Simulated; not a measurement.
# C15H17B3: one molecule under many settings

Aim: run C15H17B3 under a spread of inputs, and see what each costs and gives.

Method: the settings change from run to run; program: unnamed code, Gaussian basis.

**1. The relaxed structure**

An earlier PBE-D4/def2-SVP relaxation fixed the geometry.

SMILES `CB1C=CC=C1C1=CC=C(C2=CC=CB2C)B1C`, 35 atoms, charge 0, spin multiplicity 1.

Atoms are counted from 1 here; the program's logs count them from 0.

Bond lengths: C1–B2 1.565 Å, C1–H19 1.107 Å, C1–H20 1.117 Å, C1–H21 1.110 Å, B2–C3 1.570 Å, B2–C6 1.627 Å, C3–C4 1.376 Å, C3–H22 1.100 Å, C4–C5 1.466 Å, C4–H23 1.105 Å, C5–C6 1.395 Å, C5–H24 1.103 Å, C6–C7 1.427 Å, C7–C8 1.410 Å, C7–B17 1.595 Å, C8–C9 1.431 Å, C8–H25 1.103 Å, C9–C10 1.409 Å and more. Angles: B2–C1–H19 115.4°, B2–C1–H20 106.6°, B2–C1–H21 112.5°, H19–C1–H20 106.6°, H19–C1–H21 109.6°, H20–C1–H21 105.3°, C1–B2–C3 126.3°, C1–B2–C6 128.9°, C3–B2–C6 104.6°, B2–C3–C4 105.9°, B2–C3–H22 130.9°, C4–C3–H22 123.0°, C3–C4–C5 113.0°, C3–C4–H23 125.6°, C5–C4–H23 121.4°, C4–C5–C6 112.1°, C4–C5–H24 122.0°, C6–C5–H24 125.8° and more.

**2. wB97M-V/cc-pVDZ**

in.yaml reads:

```yaml
crystal:
  periodic: [false, false, false]
  atoms:
    - {symbol: C, position_ang: [3.280251, 0.718963, -2.021291]}
    - {symbol: B, position_ang: [3.661568, 0.045392, -0.661542]}
    - {symbol: C, position_ang: [5.110437, -0.317006, -0.178954]}
    - {symbol: C, position_ang: [4.950620, -1.100774, 0.940774]}
    - {symbol: C, position_ang: [3.546916, -1.261466, 1.331455]}
    - {symbol: C, position_ang: [2.683410, -0.566688, 0.485040]}
    - {symbol: C, position_ang: [1.259378, -0.538173, 0.569942]}
    - {symbol: C, position_ang: [0.463900, -1.376465, 1.377843]}
    - {symbol: C, position_ang: [-0.942873, -1.156637, 1.230089]}
    - {symbol: C, position_ang: [-1.241818, -0.125179, 0.318332]}
    - {symbol: C, position_ang: [-2.535617, 0.253382, -0.106706]}
    - {symbol: C, position_ang: [-2.806444, 1.236841, -1.067061]}
    - {symbol: C, position_ang: [-4.237861, 1.376967, -1.306410]}
    - {symbol: C, position_ang: [-5.001104, 0.518266, -0.539500]}
    - {symbol: B, position_ang: [-4.004008, -0.310040, 0.333716]}
    - {symbol: C, position_ang: [-4.347700, -1.420033, 1.388558]}
    - {symbol: B, position_ang: [0.201049, 0.495824, -0.024919]}
    - {symbol: C, position_ang: [0.481928, 1.947839, -0.537255]}
    - {symbol: H, position_ang: [2.249725, 0.525083, -2.375472]}
    - {symbol: H, position_ang: [3.362767, 1.822149, -1.865867]}
    - {symbol: H, position_ang: [4.003023, 0.482556, -2.829417]}
    - {symbol: H, position_ang: [6.092440, -0.102075, -0.625011]}
    - {symbol: H, position_ang: [5.765634, -1.579522, 1.512331]}
    - {symbol: H, position_ang: [3.249312, -1.847726, 2.216914]}
    - {symbol: H, position_ang: [0.862851, -2.158319, 2.046500]}
    - {symbol: H, position_ang: [-1.689662, -1.763662, 1.763624]}
    - {symbol: H, position_ang: [-2.055489, 1.836602, -1.602225]}
    - {symbol: H, position_ang: [-4.634353, 2.105660, -2.035548]}
    - {symbol: H, position_ang: [-6.099554, 0.487997, -0.590904]}
    - {symbol: H, position_ang: [-3.915785, -2.395319, 1.066315]}
    - {symbol: H, position_ang: [-5.434092, -1.567589, 1.547716]}
    - {symbol: H, position_ang: [-3.875583, -1.204471, 2.372347]}
    - {symbol: H, position_ang: [-0.263711, 2.675891, -0.157415]}
    - {symbol: H, position_ang: [0.357042, 1.942208, -1.646387]}
    - {symbol: H, position_ang: [1.503415, 2.319524, -0.329583]}
basis:
  gaussian: {orbitals: cc-pVDZ}
hamiltonian: {xc: {name: wB97M-V}}
scf: {omitted_lower_state_checks: [starts]}
output: {forces: true}
```

On the command line:

```bash
> dft run in.yaml --threads 2 --pin off --events-out ev --progress --plain --max-ram 32768MiB --backend cuda --devices 0, --max-vram 18GiB
```

Output:

```text
Functional definition: wB97M-V
  name "wB97M-V"
  cite "Mardirossian & Head-Gordon, J. Chem. Phys. 144, 214110 (2016) doi:10.1063/1.4952647"
  cite "Becke, J. Chem. Phys. 107, 8554 (1997) doi:10.1063/1.475007"
  cite "Vydrov & Van Voorhis, J. Chem. Phys. 133, 244103 (2010) doi:10.1063/1.3521275"
  # Of w^i u^j: cxij and so on, Table III.
  parameter omega = 0.3/bohr
  parameter cx = 0.15
  parameter cx01 = 1.007
  parameter cx10 = 0.259
  parameter css00 = 0.443
  parameter css04 = -1.437
  parameter css10 = -4.535
  parameter css20 = -3.390
  parameter css43 = 4.278
  parameter cos00 = 1.000
  parameter cos10 = 1.358
  parameter cos20 = 2.924
  parameter cos21 = -8.812
  parameter cos60 = -1.390
  parameter cos61 = 9.142
  parameter b = 6.0
  parameter c = 0.01
  gx(w, u) = 1 - cx + cx01*u + cx10*w
  gss(w, u) = css00 + css04*u^4 + css10*w + css20*w^2 + css43*w^4*u^3
  gos(w, u) = cos00 + cos10*w + (cos20 + cos21*u)*w^2 + (cos60 + cos61*u)*w^6
  exchange = spin_sum(e_x_unif_sr(omega)*gx(b97_w, b97_u_x)) + cx*exact_x_sr(omega) + exact_x_lr(omega)
  correlation = spin_sum(e_c_pw_mod_same_spin*gss(b97_w, b97_u_same))
      + integral(e_c_pw_mod_opposite_spin*gos(b97_w_opposite, b97_u_opposite)) + vv10(b, c)
these checks for a lower state are left out or cut short: starts
3108 factors; integrals over basis functions are off by at most 1.2e-3 eV
1045 factors; integrals over basis functions are off by at most 5.5e-6 eV
mean field evaluation 1: about -17838.6700 eV, gradient 6.6e1 eV
mean field evaluation 2: about -17845.8591 eV, gradient 4.2e1 eV
mean field evaluation 4: about -17850.3801 eV, gradient 4.1e0 eV
mean field evaluation 8: about -17850.9046 eV, gradient 5.3e-1 eV
mean field evaluation 16: about -17850.9120 eV, gradient 1.0e-2 eV
mean field -17850.91198131 eV, -656.0089155305 hartree, gradient 1.8e-5 eV, S^2 0.000000; 0 other end points of the search recorded, 0 dependent functions left out
the calculation of the forces begins
reference -17850.91205924 eV, -656.0089183943 hartree; 61, 61 occupied and 276, 276 virtual orbitals, 3108 factors
Total energy: -17850.91205924 eV, -656.0089183943 hartree
Atom 0 at     3.280251     0.718963    -2.021291 Å, force    -0.015716     0.134325    -0.127000 eV/Å
Atom 1 at     3.661568     0.045392    -0.661542 Å, force    -0.182840    -0.183495     0.054308 eV/Å
Atom 2 at     5.110437    -0.317006    -0.178954 Å, force     0.296211    -0.675035     0.984987 eV/Å
Atom 3 at     4.950620    -1.100774     0.940774 Å, force     1.121918     0.688375    -1.143993 eV/Å
Atom 4 at     3.546916    -1.261466     1.331455 Å, force    -1.799952     0.711880    -0.567744 eV/Å
Atom 5 at     2.683410    -0.566688     0.485040 Å, force     1.961221    -0.764406     0.849917 eV/Å
Atom 6 at     1.259378    -0.538173     0.569942 Å, force    -1.946745    -1.035152     1.032675 eV/Å
Atom 7 at     0.463900    -1.376465     1.377843 Å, force     2.404068     0.686990    -0.803527 eV/Å
Atom 8 at    -0.942873    -1.156637     1.230089 Å, force    -1.862650     1.474768    -1.244461 eV/Å
Atom 9 at    -1.241818    -0.125179     0.318332 Å, force     1.327004    -1.602825     1.382108 eV/Å
Atom 10 at    -2.535617     0.253382    -0.106706 Å, force    -1.281908     1.461472    -1.377768 eV/Å
Atom 11 at    -2.806444     1.236841    -1.067061 Å, force     1.362547    -1.275939     1.278664 eV/Å
Atom 12 at    -4.237861     1.376967    -1.306410 Å, force    -1.746814    -0.619576     0.473474 eV/Å
Atom 13 at    -5.001104     0.518266    -0.539500 Å, force     0.260368     0.917465    -0.872441 eV/Å
Atom 14 at    -4.004008    -0.310040     0.333716 Å, force     0.140668     0.013873     0.020082 eV/Å
Atom 15 at    -4.347700    -1.420033     1.388558 Å, force    -0.028888    -0.129458     0.111293 eV/Å
Atom 16 at     0.201049     0.495824    -0.024919 Å, force     0.027155    -0.065710     0.226407 eV/Å
Atom 17 at     0.481928     1.947839    -0.537255 Å, force     0.009541     0.151050    -0.114983 eV/Å
Atom 18 at     2.249725     0.525083    -2.375472 Å, force     0.244119     0.028463     0.087920 eV/Å
Atom 19 at     3.362767     1.822149    -1.865867 Å, force    -0.018854    -0.255558    -0.032131 eV/Å
Atom 20 at     4.003023     0.482556    -2.829417 Å, force    -0.188922     0.038425     0.216290 eV/Å
Atom 21 at     6.092440    -0.102075    -0.625011 Å, force    -0.276606    -0.067603     0.148802 eV/Å
Atom 22 at     5.765634    -1.579522     1.512331 Å, force    -0.235460     0.159428    -0.217626 eV/Å
Atom 23 at     3.249312    -1.847726     2.216914 Å, force     0.059035     0.181582    -0.275917 eV/Å
Atom 24 at     0.862851    -2.158319     2.046500 Å, force    -0.091378     0.224784    -0.206332 eV/Å
Atom 25 at    -1.689662    -1.763662     1.763624 Å, force     0.189167     0.179333    -0.162303 eV/Å
Atom 26 at    -2.055489     1.836602    -1.602225 Å, force    -0.185745    -0.177488     0.163618 eV/Å
Atom 27 at    -4.634353     2.105660    -2.035548 Å, force     0.091582    -0.239323     0.240562 eV/Å
Atom 28 at    -6.099554     0.487997    -0.590904 Å, force     0.326051     0.026475    -0.002000 eV/Å
Atom 29 at    -3.915785    -2.395319     1.066315 Å, force    -0.093833     0.259037     0.055102 eV/Å
Atom 30 at    -5.434092    -1.567589     1.547716 Å, force     0.284549     0.049911    -0.051937 eV/Å
Atom 31 at    -3.875583    -1.204471     2.372347 Å, force    -0.106405    -0.027077    -0.254670 eV/Å
Atom 32 at    -0.263711     2.675891    -0.157415 Å, force     0.174803    -0.186839    -0.077717 eV/Å
Atom 33 at     0.357042     1.942208    -1.646387 Å, force     0.029133     0.012603     0.242691 eV/Å
Atom 34 at     1.503415     2.319524    -0.329583 Å, force    -0.246425    -0.094754    -0.036348 eV/Å
Dipole moment:     0.020963     0.006801     0.010175 e Å
Checks for a lower state left out: starts
```

Wall time 14 s (1 × H100 (card shared with other runs) with 2 threads of AMD EPYC 7R13, shared host); peak host memory 1.2 GiB.

Largest force 2.682 eV/Å, dipole 0.12 D.

**3. B97M-V/cc-pVDZ**

This run has multiplicity 3, the search for lower states set to off.

Changes to in.yaml since step 2:

```diff
@@ -40,4 +40,5 @@
   gaussian: {orbitals: cc-pVDZ}
-hamiltonian: {xc: {name: wB97M-V}}
-scf: {omitted_lower_state_checks: [starts]}
+magnetization: {spin_polarized: true, initial_magnetization: 2}
+hamiltonian: {xc: {name: B97M-V}}
+scf: {lower_state_search: off}
 output: {forces: true}
```

Same command.

Output:

```text
Functional definition: B97M-V
  name "B97M-V"
  cite "Mardirossian & Head-Gordon, J. Chem. Phys. 142, 074111 (2015) doi:10.1063/1.4907719"
  cite "Becke, J. Chem. Phys. 107, 8554 (1997) doi:10.1063/1.475007"
  cite "Vydrov & Van Voorhis, J. Chem. Phys. 133, 244103 (2010) doi:10.1063/1.3521275"
  # Of w^i u^j: cxij and so on, Table III.
  parameter cx00 = 1.000
  parameter cx01 = 1.308
  parameter cx02 = 1.901
  parameter cx10 = 0.416
  parameter cx11 = 3.070
  parameter css00 = 1.000
  parameter css02 = -1.855
  parameter css10 = -5.668
  parameter css32 = -20.497
  parameter css42 = -20.364
  parameter cos00 = 1.000
  parameter cos01 = 1.573
  parameter cos03 = -6.298
  parameter cos10 = 2.535
  parameter cos32 = -6.427
  parameter b = 6.0
  parameter c = 0.01
  gx(w, u) = cx00 + cx01*u + cx02*u^2 + (cx10 + cx11*u)*w
  gss(w, u) = css00 + css02*u^2 + css10*w + (css32*w^3 + css42*w^4)*u^2
  gos(w, u) = cos00 + cos01*u + cos03*u^3 + cos10*w + cos32*w^3*u^2
  exchange = spin_sum(e_x_unif_s*gx(b97_w, b97_u_x))
  correlation = spin_sum(e_c_pw_mod_same_spin*gss(b97_w, b97_u_same))
      + integral(e_c_pw_mod_opposite_spin*gos(b97_w_opposite, b97_u_opposite)) + vv10(b, c)
these checks for a lower state are left out or cut short: stability, starts, cluster_reference, orbital_swaps, neighbouring_geometries, increment
4148 factors; their error is unknown
mean field evaluation 1: about -17837.4689 eV, gradient 6.8e1 eV
mean field evaluation 2: about -17825.9147 eV, gradient 8.0e1 eV
mean field evaluation 4: about -17860.9764 eV, gradient 1.4e1 eV
mean field evaluation 8: about -17862.3290 eV, gradient 3.2e-1 eV
mean field evaluation 16: about -17862.1435 eV, gradient 6.3e-2 eV
mean field evaluation 32: about -17862.1435 eV, gradient 2.9e-5 eV
mean field -17862.14350463 eV, -656.4216663994 hartree, gradient 9.5e-6 eV, S^2 2.060178; 0 other end points of the search recorded, 0 dependent functions left out
the calculation of the forces begins
reference -17862.14360083 eV, -656.4216699349 hartree; 62, 60 occupied and 275, 277 virtual orbitals, 4148 factors
Total energy: -17862.14360083 eV, -656.4216699349 hartree
Atom 0 at     3.280251     0.718963    -2.021291 Å, force     0.011977     0.251837    -0.067270 eV/Å
Atom 1 at     3.661568     0.045392    -0.661542 Å, force    -0.185061    -0.026264     0.113223 eV/Å
Atom 2 at     5.110437    -0.317006    -0.178954 Å, force    -0.263284     0.021576    -0.120777 eV/Å
Atom 3 at     4.950620    -1.100774     0.940774 Å, force    -0.432948    -0.306444     0.579758 eV/Å
Atom 4 at     3.546916    -1.261466     1.331455 Å, force     1.097297    -0.608208     0.514694 eV/Å
Atom 5 at     2.683410    -0.566688     0.485040 Å, force    -1.058678     0.587626    -0.827317 eV/Å
Atom 6 at     1.259378    -0.538173     0.569942 Å, force     0.946741     0.843372    -0.630632 eV/Å
Atom 7 at     0.463900    -1.376465     1.377843 Å, force    -1.824538    -0.662890     0.744821 eV/Å
Atom 8 at    -0.942873    -1.156637     1.230089 Å, force     1.520767    -1.199838     0.869478 eV/Å
Atom 9 at    -1.241818    -0.125179     0.318332 Å, force    -0.320298     1.065021    -0.896380 eV/Å
Atom 10 at    -2.535617     0.253382    -0.106706 Å, force     0.392763    -0.951216     0.945777 eV/Å
Atom 11 at    -2.806444     1.236841    -1.067061 Å, force    -0.796278     0.793051    -0.770242 eV/Å
Atom 12 at    -4.237861     1.376967    -1.306410 Å, force     0.688817     0.309496    -0.248645 eV/Å
Atom 13 at    -5.001104     0.518266    -0.539500 Å, force     0.147699    -0.167650     0.176120 eV/Å
Atom 14 at    -4.004008    -0.310040     0.333716 Å, force     0.161589     0.031675    -0.055593 eV/Å
Atom 15 at    -4.347700    -1.420033     1.388558 Å, force     0.054217    -0.127050     0.088354 eV/Å
Atom 16 at     0.201049     0.495824    -0.024919 Å, force    -0.002392    -0.060236     0.038694 eV/Å
Atom 17 at     0.481928     1.947839    -0.537255 Å, force    -0.026990     0.075973    -0.296316 eV/Å
Atom 18 at     2.249725     0.525083    -2.375472 Å, force     0.385277     0.067901     0.108230 eV/Å
Atom 19 at     3.362767     1.822149    -1.865867 Å, force    -0.049904    -0.382847    -0.129259 eV/Å
Atom 20 at     4.003023     0.482556    -2.829417 Å, force    -0.300706     0.076442     0.278254 eV/Å
Atom 21 at     6.092440    -0.102075    -0.625011 Å, force    -0.392097    -0.107586     0.186434 eV/Å
Atom 22 at     5.765634    -1.579522     1.512331 Å, force    -0.366612     0.213255    -0.218574 eV/Å
Atom 23 at     3.249312    -1.847726     2.216914 Å, force     0.139155     0.229154    -0.360510 eV/Å
Atom 24 at     0.862851    -2.158319     2.046500 Å, force    -0.196379     0.294034    -0.260783 eV/Å
Atom 25 at    -1.689662    -1.763662     1.763624 Å, force     0.314243     0.217784    -0.198580 eV/Å
Atom 26 at    -2.055489     1.836602    -1.602225 Å, force    -0.297965    -0.233862     0.190538 eV/Å
Atom 27 at    -4.634353     2.105660    -2.035548 Å, force     0.199945    -0.306998     0.306086 eV/Å
Atom 28 at    -6.099554     0.487997    -0.590904 Å, force     0.444305     0.035835     0.012283 eV/Å
Atom 29 at    -3.915785    -2.395319     1.066315 Å, force    -0.168200     0.337072     0.149271 eV/Å
Atom 30 at    -5.434092    -1.567589     1.547716 Å, force     0.408116     0.042472    -0.044973 eV/Å
Atom 31 at    -3.875583    -1.204471     2.372347 Å, force    -0.191258    -0.101727    -0.340090 eV/Å
Atom 32 at    -0.263711     2.675891    -0.157415 Å, force     0.285386    -0.233748    -0.132788 eV/Å
Atom 33 at     0.357042     1.942208    -1.646387 Å, force     0.056652     0.105068     0.368398 eV/Å
Atom 34 at     1.503415     2.319524    -0.329583 Å, force    -0.381357    -0.122080    -0.071683 eV/Å
Dipole moment:     0.054824    -0.012958     0.030043 e Å
Checks for a lower state left out: stability, starts, cluster_reference, orbital_swaps, neighbouring_geometries, increment
```

Run time: 17 s. Hardware: 1 × H100 (card shared with other runs) with 2 threads of AMD EPYC 7R13, shared host; peak host memory 1.1 GiB.

Largest force 2.123 eV/Å, dipole 0.31 D, ⟨S²⟩ 2.060.

**4. PBE0/STO-3G**

Set apart from the defaults: unrestricted orbitals, the search for lower states set to off.

Changes to in.yaml since step 3:

```diff
@@ -39,5 +39,5 @@
 basis:
-  gaussian: {orbitals: cc-pVDZ}
-magnetization: {spin_polarized: true, initial_magnetization: 2}
-hamiltonian: {xc: {name: B97M-V}}
+  gaussian: {orbitals: STO-3G}
+magnetization: {spin_polarized: true, initial_magnetization: 0}
+hamiltonian: {xc: {name: PBE0}}
 scf: {lower_state_search: off}
```

Same command.

Output:

```text
Functional definition: PBE0
  name "PBE0"
  cite "Adamo & Barone, J. Chem. Phys. 110, 6158 (1999) doi:10.1063/1.478522"
  cite "Perdew, Burke & Ernzerhof, Phys. Rev. Lett. 77, 3865 (1996) doi:10.1103/PhysRevLett.77.3865"
  parent pbe
  parameter a = 0.25
  parameter kappa = 0.804
  parameter beta = 0.06672455060314922
  exchange = (1 - a)*pbe_x(kappa = kappa, mu = beta*pi^2/3) + a*exact_x
  correlation = pbe_c(beta = beta)
these checks for a lower state are left out or cut short: stability, starts, cluster_reference, orbital_swaps, neighbouring_geometries, increment
1509 factors; integrals over basis functions are off by at most 9.3e-5 eV
mean field evaluation 1: about -17620.4362 eV, gradient 1.3e1 eV
mean field evaluation 2: about -17619.5165 eV, gradient 1.8e1 eV
mean field evaluation 4: about -17621.3534 eV, gradient 4.7e0 eV
mean field evaluation 8: about -17621.2687 eV, gradient 1.5e-1 eV
mean field evaluation 16: about -17621.2692 eV, gradient 2.9e-4 eV
mean field -17621.26915877 eV, -647.5696974595 hartree, gradient 6.9e-6 eV, S^2 0.000000; 0 other end points of the search recorded, 0 dependent functions left out
the calculation of the forces begins
reference -17621.26919521 eV, -647.5696987987 hartree; 61, 61 occupied and 46, 46 virtual orbitals, 1509 factors
Total energy: -17621.26919521 eV, -647.5696987987 hartree
Atom 0 at     3.280251     0.718963    -2.021291 Å, force     0.040620     0.536660    -0.344056 eV/Å
Atom 1 at     3.661568     0.045392    -0.661542 Å, force     0.076067    -0.287151     0.277582 eV/Å
Atom 2 at     5.110437    -0.317006    -0.178954 Å, force    -0.291549    -0.543857     0.775391 eV/Å
Atom 3 at     4.950620    -1.100774     0.940774 Å, force     1.219950     0.611809    -1.011443 eV/Å
Atom 4 at     3.546916    -1.261466     1.331455 Å, force    -1.580692     0.270459    -0.149400 eV/Å
Atom 5 at     2.683410    -0.566688     0.485040 Å, force     1.669950    -0.365978     0.240884 eV/Å
Atom 6 at     1.259378    -0.538173     0.569942 Å, force    -1.611582    -0.311498     0.472042 eV/Å
Atom 7 at     0.463900    -1.376465     1.377843 Å, force     1.690633     0.197881    -0.209326 eV/Å
Atom 8 at    -0.942873    -1.156637     1.230089 Å, force    -1.328404     0.770046    -0.634115 eV/Å
Atom 9 at    -1.241818    -0.125179     0.318332 Å, force     1.334654    -0.907106     0.817835 eV/Å
Atom 10 at    -2.535617     0.253382    -0.106706 Å, force    -1.327613     0.954270    -0.903483 eV/Å
Atom 11 at    -2.806444     1.236841    -1.067061 Å, force     1.261637    -0.806984     0.832686 eV/Å
Atom 12 at    -4.237861     1.376967    -1.306410 Å, force    -1.705132    -0.464514     0.319778 eV/Å
Atom 13 at    -5.001104     0.518266    -0.539500 Å, force     0.633801     0.550470    -0.476971 eV/Å
Atom 14 at    -4.004008    -0.310040     0.333716 Å, force     0.001983     0.276471    -0.255245 eV/Å
Atom 15 at    -4.347700    -1.420033     1.388558 Å, force     0.089687    -0.437975     0.330303 eV/Å
Atom 16 at     0.201049     0.495824    -0.024919 Å, force    -0.013288    -0.271300     0.230509 eV/Å
Atom 17 at     0.481928     1.947839    -0.537255 Å, force    -0.061156     0.402139    -0.450479 eV/Å
Atom 18 at     2.249725     0.525083    -2.375472 Å, force     0.474677    -0.003662     0.161009 eV/Å
Atom 19 at     3.362767     1.822149    -1.865867 Å, force    -0.066262    -0.492731    -0.101193 eV/Å
Atom 20 at     4.003023     0.482556    -2.829417 Å, force    -0.372615     0.017832     0.340465 eV/Å
Atom 21 at     6.092440    -0.102075    -0.625011 Å, force    -0.298418    -0.025620     0.091599 eV/Å
Atom 22 at     5.765634    -1.579522     1.512331 Å, force    -0.169054     0.098950    -0.112254 eV/Å
Atom 23 at     3.249312    -1.847726     2.216914 Å, force     0.086252     0.140095    -0.234707 eV/Å
Atom 24 at     0.862851    -2.158319     2.046500 Å, force    -0.090396     0.162276    -0.155025 eV/Å
Atom 25 at    -1.689662    -1.763662     1.763624 Å, force     0.161660     0.107085    -0.114953 eV/Å
Atom 26 at    -2.055489     1.836602    -1.602225 Å, force    -0.185966    -0.116925     0.116669 eV/Å
Atom 27 at    -4.634353     2.105660    -2.035548 Å, force     0.082284    -0.137341     0.140255 eV/Å
Atom 28 at    -6.099554     0.487997    -0.590904 Å, force     0.315209    -0.016324     0.037978 eV/Å
Atom 29 at    -3.915785    -2.395319     1.066315 Å, force    -0.248439     0.447563     0.103890 eV/Å
Atom 30 at    -5.434092    -1.567589     1.547716 Å, force     0.481750     0.097387    -0.082576 eV/Å
Atom 31 at    -3.875583    -1.204471     2.372347 Å, force    -0.269386    -0.034097    -0.437579 eV/Å
Atom 32 at    -0.263711     2.675891    -0.157415 Å, force     0.378467    -0.289114    -0.094271 eV/Å
Atom 33 at     0.357042     1.942208    -1.646387 Å, force     0.087368     0.034323     0.496832 eV/Å
Atom 34 at     1.503415     2.319524    -0.329583 Å, force    -0.466697    -0.163540    -0.018631 eV/Å
Dipole moment:     0.038194     0.024015     0.003590 e Å
Checks for a lower state left out: stability, starts, cluster_reference, orbital_swaps, neighbouring_geometries, increment
```

Wall time 12 s (1 × H100 (card shared with other runs) with 2 threads of AMD EPYC 7R13, shared host); peak host memory 0.87 GiB.

Largest force 1.868 eV/Å, dipole 0.22 D, ⟨S²⟩ 0.000.

(Continued in part 2 of 2.)
